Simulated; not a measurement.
# HgPd: response to strain, part 2 of 2

Aim: deform HgPd (equal xx and yy strain of -2 %) and compute stress, forces and field gradients with LAPW, PAW and all-electron datasets made for the crystal.

DFT PBEsol; a database cell (COD). «Crystal datasets» are all-electron PAW datasets made for this crystal.

## Step 5: All-electron PAW on datasets made for the crystal

File input.yaml:

```yaml
crystal:
  lattice:
    - [2.9693535062, 0.0, 0.0]
    - [0.0, 2.9693535062, 0.0]
    - [0.0, 0.0, 3.692]
  atoms:
    - { symbol: Hg, position: [0.0, 0.0, 0.0] }
    - { symbol: Pd, position: [0.5, 0.5, 0.5] }
kpoints:
  mp_grid: { grid: [11, 11, 9] }
scf:
  occupations: { method: fermi_dirac, width: 0.05 }
hamiltonian:
  xc: pbesol
  pseudopotentials: { kind: all_electron, datasets: crystal }
output:
  forces: true
  stress: true
  eigenvalues: true
  efg: { contact_densities: true }
```

On the command line:

```console
> dft run input.yaml --threads 1 --pin off --max-ram 3072MiB --backend cpu --events-out ev --progress --plain --runs-dir out
```

The program printed:

```text
hamiltonian.pseudopotentials.datasets: crystal makes datasets for this crystal and solves the spheres of its atoms anew in each pass: cutoff 280.0 eV, the density's 1120.0 eV; for an error of 0.50 meV an atom under PBE, 1.0 meV for the cell; an energy difference from a run of another recipe may be off by several times the error for the cell, under r2SCAN by more, where some 0.1 meV an atom stays at smaller errors; Pd in spheres of 1.376 Å, 10 of its electrons in bands, 8 on its site; Hg in spheres of 1.376 Å, 12 of its electrons in bands, 8 on its site; only band paths and densities of states list, in semicore columns, the levels of the semicore shells that are solved separately: 4s of Pd, 4p of Pd, 5s of Hg, 5p of Hg
Pd, Hg: output.efg is read without spin–orbit coupling, which moves field gradients at and beside such atoms by some per cent and up to a factor of two; PAW files take it under magnetization.noncollinear and magnetization.spin_orbit
Engine: dft
Pseudopotentials: kind: all_electron
Pseudopotential: Hg, paw, valence charge 20, recommended cutoff 280 eV (normal), Koelling and Harmon's equation, gaussian nucleus
Pseudopotential: Pd, paw, valence charge 18, recommended cutoff 280 eV (normal), Koelling and Harmon's equation, gaussian nucleus
Functional definition: PBEsol
  exchange = pbesol_x
  correlation = pbesol_c
Crystal: 2 atoms, lattice volume = 32.553 Å³
Basis set: ecut = 280 eV, 347 PW (Γ), exchange–correlation on 36×36×48 points (8 copies of the dense FFT grid, shifted against one another)
Bands: 15, of which v1, the nominal top of the filled ones, is band 11 counted from 1 (10 counted from 0)
Symmetry: 16 space group operations
Space group: P4/mmm (ITA 123), of the structure as read, at distance tolerance 3.2e-5 Å
k-points: 105 of 1089
Non-local potential: Hg, projectors of the file, l = 0: 1, l = 1: 1, l = 2: 2
Non-local potential: Pd, projectors of the file, l = 0: 1, l = 1: 1, l = 2: 2
PAW form: soft (Blöchl's): semilocal exchange-correlation on the pseudo side does not see the compensation charge
PAW one-centre angular grid: Hg, 590 points (default); XC on its mesh's 1813 points in the sphere
PAW one-centre angular grid: Pd, 590 points (default); XC on its mesh's 1877 points in the sphere
Initial density: superposition of atomic densities (neutral atoms: chi_scale 0, normalization atom)
Initial wavefunctions: pseudopotential atomic-orbital guess
Functional: x = pbesol(κ = 0.804, μ = 0.12345679012345678), c = pbesol(β = 0.046)
iter 1 solved again at ethr=5.45e-3 eV; its pass at ethr=1.00e-1 eV (dr2=1.20e0 eV) is discarded
SCF iter   1: F=—  HF=-670925.765039 eV  |F-HF|=—  |Δ(HF+E_count)|=         —  Δρ=5.00e-2  dr2=1.18e0  ethr=5.45e-3  ⟨swp⟩=3.0  Hψ=8704  notcnv=0
preconditioner: auto → none  [insulator: Δε(μ)=0.169 eV  Ē_g=11.203 eV  σ=0.050 eV  W_gap=0.52  n_scr=6 (ndim 8)  ℏωp=30.5 eV  f_vac=0.000  D(μ)=0.43/eV (n_scr^D=0)  ε∞_Penn≈8.4]
SCF iter   2: F=—  HF=-670925.455467 eV  |F-HF|=—  |Δ(HF+E_count)|=   3.10e-1  Δρ=2.46e-2  dr2=2.02e-1  ethr=5.36e-3  ⟨swp⟩=3.3  Hψ=4226  notcnv=0  defer=2
SCF iter   3: F=—  HF=-670925.454905 eV  |F-HF|=—  |Δ(HF+E_count)|=   5.62e-4  Δρ=2.00e-2  dr2=2.07e-1  ethr=9.19e-4  ⟨swp⟩=3.4  Hψ=4318  notcnv=0
iter 4 solved again at ethr=6.08e-5 eV; its pass at ethr=9.19e-4 eV (dr2=1.34e-2 eV) is discarded
SCF iter   4: F=—  HF=-670925.407770 eV  |F-HF|=—  |Δ(HF+E_count)|=   4.71e-2  Δρ=6.17e-3  dr2=1.34e-2  ethr=6.08e-5  ⟨swp⟩=2.0  Hψ=7051  notcnv=0
SCF iter   5: F=—  HF=-670925.404641 eV  |F-HF|=—  |Δ(HF+E_count)|=   3.13e-3  Δρ=6.68e-4  dr2=1.33e-4  ethr=6.07e-5  ⟨swp⟩=2.2  Hψ=2916  notcnv=0
SCF iter   6: F=—  HF=-670925.405541 eV  |F-HF|=—  |Δ(HF+E_count)|=   8.99e-4  Δρ=1.69e-4  dr2=6.55e-6  ethr=6.05e-7  ⟨swp⟩=3.0  Hψ=4125  notcnv=0
SCF iter   7: F=—  HF=-670925.405540 eV  |F-HF|=—  |Δ(HF+E_count)|=   9.65e-7  Δρ=5.77e-5  dr2=7.01e-7  ethr=2.98e-8  ⟨swp⟩=3.0  Hψ=2985  notcnv=0
SCF iter   8: F=-670925.405540 eV  HF=-670925.405540 eV  |F-HF|=3.05e-8  |Δ(HF+E_count)|=   2.02e-7  Δρ=9.62e-6  dr2=3.40e-8  ethr=3.19e-9  ⟨swp⟩=3.0  Hψ=3244  notcnv=0
SCF 1 converged in 8 iterations: F = -670925.405546 eV  dr2 = 3.40e-8
  Residual-converged pass: ⟨swp⟩=3.3  Hψ=3675  notcnv=0  max |occ|·‖R‖ = 5.2e-6 eV (tolerance 5.3e-6 eV)  dr2=3.38e-8  dr2_onsite=1.62e-8  max |Δocc| = 1.9e-10
SCF converged after 8 iterations
Free energy (F): -670925.405546 eV
Harris-Foulkes:  -670925.405546 eV  (|F-HF|=3.05e-8)
Internal energy: -670925.401857 eV  (E = F + TS)
E sigma→0 (E₀):  -670925.403702 eV
Entropy (-TS):   -0.003689 eV (-1.845 meV/atom)
Past the cutoff: the bands carry plane waves up to 1.75 times it, of which those up to 1.5 times it add -0.000223 eV an atom, each by itself; the spheres take 0.000283 eV an atom off the energy for waves past 1.75 times it
By the cutoff:   a pressure is off by up to 0.008 GPa (1.2 times the spheres' own share and the shells' term, over an atom's volume, and 0.004 GPa: a bound that held against runs at twice the plane waves)
Past the cutoffs: a stress includes 0.0030 GPa for waves and charges beyond them, in addition to the slope of what the spheres take
In the spheres:  the bands' charges fall short by 1.4e-6 e at most (sound up to 1e-3), those of shells solved beside the bands by 4.1e-7 e (sound up to 5e-4)
Fermi energy:    23.620826 eV
--- Per-component energies (eV) ---
  The terms above E_closure are by the made datasets' own strengths, without shells solved beside the bands.
--- Forces (eV/Å), atoms counted from 1 ---
  atom   1  Hg     0.00000000     0.00000000     0.00000000
  atom   2  Pd     0.00000000     0.00000000     0.00000000
  max |Σ_I F_I| component: 2.84e-29 eV/Å
--- Stress (GPa, compression-positive) ---
        6.761006       0.000000       0.000000
        0.000000       6.761006       0.000000
        0.000000       0.000000       6.568996
  P = ⅓ Tr σ = 6.6970 GPa (66.970 kbar)
  It holds what live shells' own plane waves past their cutoff add
--- PAW observables at the nuclei: V_zz in 10²¹ V/m², potentials from the cell's mean, atoms counted from 1 ---
  atom   1  Hg V_zz =    -9.772769   η = 0.0000   by run symmetry: allowed
            electrostatic potential = -16798.037475 V   contact ρ = 14102601.103137 e/Å³
  atom   2  Pd V_zz =    +3.246493   η = 0.0000   by run symmetry: allowed
            electrostatic potential = -7255.763201 V   contact ρ = 864325.646595 e/Å³
--- Band table (eV; the first three rows and the last of 105) ---
  k-point 0: bands = ["13.4956", "14.7950", "15.1130", "16.5560", "16.5560", "17.1391", "20.0744", "20.7983", "22.1243", "22.1243", "22.2725", "26.0070", "32.0288"]
  k-point 1: bands = ["13.6320", "14.8215", "15.2078", "16.5733", "16.5733", "17.1500", "20.0179", "20.7261", "22.0011", "22.0011", "22.2506", "25.0773", "32.3822"]
  k-point 2: bands = ["13.9918", "14.8907", "15.5143", "16.6190", "16.6190", "17.1780", "19.8736", "20.4465", "21.7050", "21.7050", "22.1947", "23.3990", "33.3642"]
  k-point 104: bands = ["15.1592", "15.6568", "15.6792", "17.1070", "17.8112", "19.1110", "19.2943", "19.5251", "21.8488", "22.7837", "25.5166", "28.3627", "28.8622"]
```

Wall time 13 s (1 thread of Arm Neoverse V2, shared host); peak memory 0.59 GiB.

Result: pressure 6.70 GPa; no gap; Vzz Hg1 -9.77 (η = 0.00), Pd2 3.25 (η = 0.00) (10²¹ V/m²).

## Step 6: Side by side

Stress (GPa, compression positive):

| method | xx | yy | zz | yz | xz | xy |
| --- | --- | --- | --- | --- | --- | --- |
| LAPW | 6.76 | 6.76 | 6.57 | 0.00 | 0.00 | 0.00 |
| PAW | 6.78 | 6.78 | 6.58 | 0.00 | 0.00 | 0.00 |
| crystal datasets | 6.76 | 6.76 | 6.57 | 0.00 | 0.00 | 0.00 |

| method | pressure (GPa) | Vzz Hg1 (10²¹ V/m²) | Vzz Pd2 (10²¹ V/m²) | SCF cycles, all passes |
| --- | --- | --- | --- | --- |
| LAPW | 6.70 | – | – | 11 |
| PAW | 6.71 | -9.79 | 3.28 | 7 |
| crystal datasets | 6.70 | -9.77 | 3.25 | 8 |

## Step 7: Outcome

The summary covers parts 1 to 2.

| quantity | value |
| --- | --- |
| pressure | LAPW 6.70, PAW 6.71, crystal datasets 6.70 GPa |
| largest shear or deviatoric stress (LAPW) | 0.13 GPa |

What this shows: The largest part of the stress beyond the pressure is 0.13 GPa in size, in the zz component; the atoms are carried along and not relaxed. No run of the undeformed cell stands beside it, so the pressure holds what the given cell had before the change. PAW: stress within 0.02 GPa of LAPW. Crystal datasets: stress within 0.01 GPa of LAPW. Spin-orbit coupling is left out, though the cell holds Hg; in elements this heavy it can shift bands and gaps by tenths of an eV.
